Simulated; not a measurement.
# MoS₂: a line through a two-coordinate scan

One line of a two-coordinate grid on MoS₂ (R-3m, No. 166; 9 atoms in the cell): opening across the cut is varied, at slide along a1 + a2 (5.334 Å) = 0.8.

The COD entry's cell or inner coordinates are ideal or old and differ from later refinements, so a difference from it is no clean test against experiment.

Computed with an electronic-structure code (DFT PBEsol+D3(BJ), scalar-relativistic, plane waves, PAW, unless a step's input says otherwise).

26 further runs of the same task are left out: 26 set aside as unsound or not needed.

### 1 The system as given

It takes space group R-3m (No. 166, trigonal). Conventional cell: a = 3.080 Å, b = 3.080 Å, c = 17.391 Å, α = 90.00°, β = 90.00°, γ = 120.00°. Mo (site symmetry -3m) is surrounded by 6 S at 2.40 Å. S (site symmetry 3m) is surrounded by 3 Mo at 2.40 Å.

As a file:

```cif
data_structure
_symmetry_space_group_name_H-M 'R-3m:H'
_symmetry_Int_Tables_number 166
_cell_length_a 3.0798
_cell_length_b 3.0798
_cell_length_c 17.3912
_cell_angle_alpha 90.000
_cell_angle_beta 90.000
_cell_angle_gamma 120.000
_cell_volume 142.86
loop_
_atom_site_label
_atom_site_type_symbol
_atom_site_symmetry_multiplicity
_atom_site_Wyckoff_symbol
_atom_site_fract_x
_atom_site_fract_y
_atom_site_fract_z
_atom_site_occupancy
Mo1 Mo 3 a 0.00000 0.00000 0.00000 1
S1 S 6 c 0.00000 0.00000 0.75923 1
```

This cell was relaxed beforehand with the same method: volume 15.87 Å³/atom, gap on the mesh none (metal).

### 2 Plan of the line

Rigid slide and opening across a plane, one cut a cell; the plane is (0 0 1) of the conventional cell, and the faces at the cut hold S and S.

First coordinate, slide along a1 + a2 (5.334 Å): 10 values from 0.0 to 0.9, periodic. Second coordinate, opening across the cut: 6 values from −0.25 to 2.80 Å.

Nothing else is relaxed (rigid halves). Energies count from the perfect crystal. Points are written as (first, second).

### 3 The run at (0.8, 0.00 Å)

input.yaml

```yaml
crystal:
  lattice:
    - [-3.0798097231, 0.0, 0.0]
    - [-1.5399048616, -2.667193459, 0.0]
    - [-3.6957716678, -2.1337547672, 17.3911508765]
  atoms:
    - { symbol: Mo, position: [0.53336, 0.53336, 0.1666333333] }
    - { symbol: Mo, position: [0.33336, -0.66664, 0.8333] }
    - { symbol: Mo, position: [-0.06664, -0.06664, 0.4999666667] }
    - { symbol: S, position: [-0.0740222146, -0.0740222146, 0.9258611016] }
    - { symbol: S, position: [0.5259777854, -0.4740222146, 0.5925277682] }
    - { symbol: S, position: [0.1259777854, 0.1259777854, 0.2591944349] }
    - { symbol: S, position: [0.3407422146, 0.3407422146, 0.4074055651] }
    - { symbol: S, position: [0.9407422146, -0.0592577854, 0.0740722318] }
    - { symbol: S, position: [-0.2592577854, -0.2592577854, 0.7407388984] }
basis:
  ecutwfc: 420
kpoints:
  mp_grid: { grid: [14, 14, 3] }
hamiltonian:
  xc: pbesol
  pseudopotentials: { kind: paw, paw: { folder: soft_1 } }
  dispersion: d3bj
scf:
  occupations: { method: gaussian, width: 0.15 }
output:
  forces: true
  stress: true
  eigenvalues: true
```

On the command line:

```console
$ dft run input.yaml --threads 4 --pin off --max-ram 8192MiB --backend cpu --events-out ev --progress --plain --runs-dir out
```

Standard output, cut to the lines that bear on the results:

```text
Warning: <dir> the record states the generating functional pbe (its physics header spells it `PBE`), which answers neither for hamiltonian.xc's functional nor for the pbesol family's — results may be inconsistent (PPs are generated against a specific XC)
[...]
Warning: RAYON_NUM_THREADS=4 ignored (pool sized by the plan → 4); use --threads N
[...]
Pseudopotentials: kind: paw
Pseudopotential: Mo, paw, valence charge 14, recommended cutoff 420 eV (normal), <dir>
Pseudopotential: S, paw, valence charge 6, recommended cutoff 420 eV (normal), <dir>
Functional definition: PBEsol
[...]
Crystal: 9 atoms, lattice volume = 142.859 Å³
Basis set: ecut = 420 eV, 2789 PW (Γ), exchange–correlation on 48×48×240 points (8 copies of the dense FFT grid, shifted against one another)
Bands: 48, of which v1, the nominal top of the filled ones, is band 39 counted from 1 (38 counted from 0)
Symmetry: 4 space group operations
Space group: C2/m (ITA 12), of the structure as read, at distance tolerance 5.2e-5 Å
k-points: 162 of 588
[...]
SCF iter   1: F=—  HF=-20013.855043 eV  |F-HF|=—  |Δ(HF+E_count)|=         —  Δρ=5.90e-2  dr2=6.77e0  ethr=3.10e-3  ⟨swp⟩=8.3  Hψ=37635  notcnv=0
[...]
SCF iter  10: F=-20011.516744 eV  HF=-20011.516744 eV  |F-HF|=3.98e-9  |Δ(HF+E_count)|=   8.64e-9  Δρ=1.11e-6  dr2=5.70e-9  ethr=1.28e-10  ⟨swp⟩=12.8  Hψ=37402  notcnv=0
[...]
SCF converged after 10 iterations
Free energy (F): -20011.516744 eV
[...]
E sigma→0 (E₀):  -20011.504345 eV
Entropy (-TS):   -0.024797 eV (-2.755 meV/atom)
Fermi energy:    13.001678 eV
[...]
--- Forces (eV/Å), atoms counted from 1 ---
  atom   1  Mo    -0.22656102    -0.13080506    -0.09503330
  atom   2  Mo     0.22656102     0.13080506     0.09503330
  atom   3  Mo     0.00000000     0.00000000    -0.00000000
  atom   4  S      0.20860016     0.12043536    -0.73724961
  atom   5  S      0.00141080     0.00081453     0.00055107
  atom   6  S      0.03887530     0.02244467     0.04190763
  atom   7  S     -0.00141080    -0.00081453    -0.00055107
  atom   8  S     -0.20860016    -0.12043536     0.73724961
[...]
--- Stress (GPa, compression-positive) ---
        0.402551      -0.266910      -1.672583
       -0.266910       0.710752      -0.965666
       -1.672583      -0.965666       1.865528
  P = ⅓ Tr σ = 0.9929 GPa (9.929 kbar)
--- Band table (eV; the first three rows and the last of 162) ---
[...]
```

Wall time 14 s (4 threads of Arm Neoverse V2, shared host); peak memory 0.98 GiB.

On the map this point reads 35.4 meV/Å².

### 4 Point (0.8, 0.35 Å)

input.yaml

```yaml
crystal:
  lattice:
    - [-3.0798097231, 0.0, 0.0]
    - [-1.5399048616, -2.667193459, 0.0]
    - [-3.6957716678, -2.1337547672, 17.7411508765]
  atoms:
    - { symbol: Mo, position: [0.5359898933, 0.5359898933, 0.1633459667] }
    - { symbol: Mo, position: [0.3465115707, -0.6534884293, 0.8168605366] }
    - { symbol: Mo, position: [-0.058749268, -0.058749268, 0.4901032517] }
    - { symbol: S, position: [-0.0594097968, -0.0594097968, 0.9075955793] }
    - { symbol: S, position: [0.5353293645, -0.4646706355, 0.5808382944] }
    - { symbol: S, position: [0.1300685258, 0.1300685258, 0.2540810095] }
    - { symbol: S, position: [0.3471720995, 0.3471720995, 0.399368209] }
    - { symbol: S, position: [0.9419112608, -0.0580887392, 0.072610924] }
    - { symbol: S, position: [-0.2475670618, -0.2475670618, 0.7261254939] }
basis:
  ecutwfc: 420
kpoints:
  mp_grid: { grid: [14, 14, 3] }
hamiltonian:
  xc: pbesol
  pseudopotentials: { kind: paw, paw: { folder: soft_1 } }
  dispersion: d3bj
scf:
  occupations: { method: gaussian, width: 0.15 }
output:
  forces: true
  stress: true
  eigenvalues: true
```

On the command line:

```console
$ dft run input.yaml --threads 4 --pin off --max-ram 8192MiB --backend cpu --events-out ev --progress --plain --runs-dir out
```

Standard output, cut to the lines that bear on the results:

```text
Warning: <dir> the record states the generating functional pbe (its physics header spells it `PBE`), which answers neither for hamiltonian.xc's functional nor for the pbesol family's — results may be inconsistent (PPs are generated against a specific XC)
[...]
Warning: RAYON_NUM_THREADS=4 ignored (pool sized by the plan → 4); use --threads N
[...]
[... 4 set-up lines as earlier in the session ...]
[...]
Crystal: 9 atoms, lattice volume = 145.734 Å³
Basis set: ecut = 420 eV, 2829 PW (Γ), exchange–correlation on 48×48×250 points (8 copies of the dense FFT grid, shifted against one another)
Bands: 48, of which v1, the nominal top of the filled ones, is band 39 counted from 1 (38 counted from 0)
[... 1 set-up line as earlier in the session ...]
Space group: C2/m (ITA 12), of the structure as read, at distance tolerance 5.3e-5 Å
k-points: 162 of 588
[...]
SCF iter  10: F=-20011.647409 eV  HF=-20011.647409 eV  |F-HF|=4.38e-8  |Δ(HF+E_count)|=   1.14e-8  Δρ=3.61e-6  dr2=6.26e-8  ethr=1.28e-10  ⟨swp⟩=12.5  Hψ=41373  notcnv=0
[...]
SCF converged after 10 iterations
Free energy (F): -20011.647409 eV
[...]
E sigma→0 (E₀):  -20011.636159 eV
Entropy (-TS):   -0.022501 eV (-2.500 meV/atom)
Fermi energy:    12.624237 eV
[...]
--- Forces (eV/Å), atoms counted from 1 ---
  atom   1  Mo    -0.08217453    -0.04744349    -0.12631601
  atom   2  Mo     0.08217453     0.04744349     0.12631601
  atom   3  Mo    -0.00000000    -0.00000000    -0.00000000
  atom   4  S      0.08030219     0.04636249    -0.18934111
  atom   5  S      0.00099977     0.00057722     0.01487072
  atom   6  S      0.01026396     0.00592590     0.07439068
  atom   7  S     -0.00099977    -0.00057722    -0.01487072
  atom   8  S     -0.08030219    -0.04636249     0.18934111
[...]
--- Stress (GPa, compression-positive) ---
        0.028551      -0.100427      -0.703654
       -0.100427       0.144514      -0.406255
       -0.703654      -0.406255       0.337200
  P = ⅓ Tr σ = 0.1701 GPa (1.701 kbar)
--- Band table (eV; the first three rows and the last of 162) ---
[...]
```

Wall time 15 s (4 threads of Arm Neoverse V2, shared host); peak memory 0.99 GiB.

Energy on the map's scale: 19.5 meV/Å².

### 5 Point (0.8, 0.80 Å)

input.yaml

```yaml
crystal:
  lattice:
    - [-3.0798097231, 0.0, 0.0]
    - [-1.5399048616, -2.667193459, 0.0]
    - [-3.6957716678, -2.1337547672, 18.1911508765]
  atoms:
    - { symbol: Mo, position: [0.5392224841, 0.5392224841, 0.1593052282] }
    - { symbol: Mo, position: [0.3626771116, -0.6373228884, 0.7966536105] }
    - { symbol: Mo, position: [-0.0490502021, -0.0490502021, 0.4779794193] }
    - { symbol: S, position: [-0.0414486238, -0.0414486238, 0.8851441131] }
    - { symbol: S, position: [0.5468240625, -0.4531759375, 0.5664699219] }
    - { symbol: S, position: [0.1350967488, 0.1350967488, 0.2477957307] }
    - { symbol: S, position: [0.3550755332, 0.3550755332, 0.3894889168] }
    - { symbol: S, position: [0.9433482195, -0.0566517805, 0.0708147256] }
    - { symbol: S, position: [-0.2331971531, -0.2331971531, 0.708163108] }
basis:
  ecutwfc: 420
kpoints:
  mp_grid: { grid: [14, 14, 3] }
hamiltonian:
  xc: pbesol
  pseudopotentials: { kind: paw, paw: { folder: soft_1 } }
  dispersion: d3bj
scf:
  occupations: { method: gaussian, width: 0.15 }
output:
  forces: true
  stress: true
  eigenvalues: true
```

On the command line:

```console
$ dft run input.yaml --threads 4 --pin off --max-ram 8192MiB --backend cpu --events-out ev --progress --plain --runs-dir out
```

Standard output, cut to the lines that bear on the results:

```text
Warning: <dir> the record states the generating functional pbe (its physics header spells it `PBE`), which answers neither for hamiltonian.xc's functional nor for the pbesol family's — results may be inconsistent (PPs are generated against a specific XC)
[...]
Warning: RAYON_NUM_THREADS=4 ignored (pool sized by the plan → 4); use --threads N
[...]
[... 4 set-up lines as earlier in the session ...]
[...]
Crystal: 9 atoms, lattice volume = 149.430 Å³
Basis set: ecut = 420 eV, 2905 PW (Γ), exchange–correlation on 48×48×250 points (8 copies of the dense FFT grid, shifted against one another)
Bands: 48, of which v1, the nominal top of the filled ones, is band 39 counted from 1 (38 counted from 0)
[... 2 set-up lines as earlier in the session ...]
k-points: 162 of 588
[...]
SCF iter   9: F=-20011.630528 eV  HF=-20011.630528 eV  |F-HF|=2.51e-8  |Δ(HF+E_count)|=   4.55e-8  Δρ=4.14e-6  dr2=3.62e-8  ethr=1.28e-10  ⟨swp⟩=14.3  Hψ=39765  notcnv=0
[...]
SCF converged after 9 iterations
Free energy (F): -20011.630528 eV
[...]
E sigma→0 (E₀):  -20011.619835 eV
Entropy (-TS):   -0.021387 eV (-2.376 meV/atom)
Fermi energy:    12.164362 eV
[...]
--- Forces (eV/Å), atoms counted from 1 ---
  atom   1  Mo    -0.02073941    -0.01197391    -0.11640264
  atom   2  Mo     0.02073941     0.01197391     0.11640264
  atom   3  Mo     0.00000000    -0.00000000     0.00000000
  atom   4  S      0.01760401     0.01016368     0.08933856
  atom   5  S      0.00039225     0.00022647     0.02230985
  atom   6  S      0.00188215     0.00108666     0.08479957
  atom   7  S     -0.00039225    -0.00022647    -0.02230985
  atom   8  S     -0.01760401    -0.01016368    -0.08933856
[...]
--- Stress (GPa, compression-positive) ---
       -0.088667      -0.028150      -0.188743
       -0.028150      -0.056163      -0.108971
       -0.188743      -0.108971      -0.481320
  P = ⅓ Tr σ = -0.2087 GPa (-2.087 kbar)
--- Band table (eV; the first three rows and the last of 162) ---
[...]
```

Run time: 16 s. Hardware: 4 threads of Arm Neoverse V2, shared host; peak memory 1 GiB.

That is 21.5 meV/Å² from the zero.

### 6 Point (0.8, 1.50 Å)

input.yaml

```yaml
crystal:
  lattice:
    - [-3.0798097231, 0.0, 0.0]
    - [-1.5399048616, -2.667193459, 0.0]
    - [-3.6957716678, -2.1337547672, 18.8911508765]
  atoms:
    - { symbol: Mo, position: [0.5439448501, 0.5439448501, 0.1534022707] }
    - { symbol: Mo, position: [0.38629272, -0.61370728, 0.7671341] }
    - { symbol: Mo, position: [-0.034881215, -0.034881215, 0.4602681854] }
    - { symbol: S, position: [-0.0152098463, -0.0152098463, 0.8523456413] }
    - { symbol: S, position: [0.5636162187, -0.4363837813, 0.5454797266] }
    - { symbol: S, position: [0.1424422837, 0.1424422837, 0.238613812] }
    - { symbol: S, position: [0.3666213514, 0.3666213514, 0.3750566441] }
    - { symbol: S, position: [0.9454474164, -0.0545525836, 0.0681907294] }
    - { symbol: S, position: [-0.2122047136, -0.2122047136, 0.6819225587] }
basis:
  ecutwfc: 420
kpoints:
  mp_grid: { grid: [14, 14, 3] }
hamiltonian:
  xc: pbesol
  pseudopotentials: { kind: paw, paw: { folder: soft_1 } }
  dispersion: d3bj
scf:
  occupations: { method: gaussian, width: 0.15 }
output:
  forces: true
  stress: true
  eigenvalues: true
```

On the command line:

```console
$ dft run input.yaml --threads 4 --pin off --max-ram 8192MiB --backend cpu --events-out ev --progress --plain --runs-dir out
```

Standard output, cut to the lines that bear on the results:

```text
Warning: <dir> the record states the generating functional pbe (its physics header spells it `PBE`), which answers neither for hamiltonian.xc's functional nor for the pbesol family's — results may be inconsistent (PPs are generated against a specific XC)
[...]
Warning: RAYON_NUM_THREADS=4 ignored (pool sized by the plan → 4); use --threads N
[...]
[... 4 set-up lines as earlier in the session ...]
[...]
Crystal: 9 atoms, lattice volume = 155.180 Å³
Basis set: ecut = 420 eV, 3015 PW (Γ), exchange–correlation on 48×48×270 points (8 copies of the dense FFT grid, shifted against one another)
Bands: 48, of which v1, the nominal top of the filled ones, is band 39 counted from 1 (38 counted from 0)
[... 1 set-up line as earlier in the session ...]
Space group: C2/m (ITA 12), of the structure as read, at distance tolerance 5.4e-5 Å
k-points: 162 of 588
[...]
SCF iter   9: F=-20011.519732 eV  HF=-20011.519732 eV  |F-HF|=4.06e-8  |Δ(HF+E_count)|=   3.33e-8  Δρ=4.36e-6  dr2=5.30e-8  ethr=1.28e-10  ⟨swp⟩=14.8  Hψ=42736  notcnv=0
[...]
SCF converged after 9 iterations
Free energy (F): -20011.519732 eV
[...]
E sigma→0 (E₀):  -20011.509601 eV
Entropy (-TS):   -0.020261 eV (-2.251 meV/atom)
Fermi energy:    11.512339 eV
[...]
--- Forces (eV/Å), atoms counted from 1 ---
  atom   1  Mo    -0.00225269    -0.00130059    -0.08240007
  atom   2  Mo     0.00225269     0.00130059     0.08240007
  atom   3  Mo     0.00000000     0.00000000     0.00000000
  atom   4  S      0.00099961     0.00057713     0.13791492
  atom   5  S      0.00005540     0.00003199     0.02441449
  atom   6  S      0.00014582     0.00008419     0.08780182
  atom   7  S     -0.00005540    -0.00003199    -0.02441449
  atom   8  S     -0.00099961    -0.00057713    -0.13791492
[...]
--- Stress (GPa, compression-positive) ---
       -0.040781      -0.003387      -0.019290
       -0.003387      -0.036870      -0.011137
       -0.019290      -0.011137      -0.470804
  P = ⅓ Tr σ = -0.1828 GPa (-1.828 kbar)
--- Band table (eV; the first three rows and the last of 162) ---
[...]
```

Wall time 18 s (4 threads of Arm Neoverse V2, shared host); peak memory 1 GiB.

That is 35.0 meV/Å² from the zero.

(Continued in part 2 of 2.)
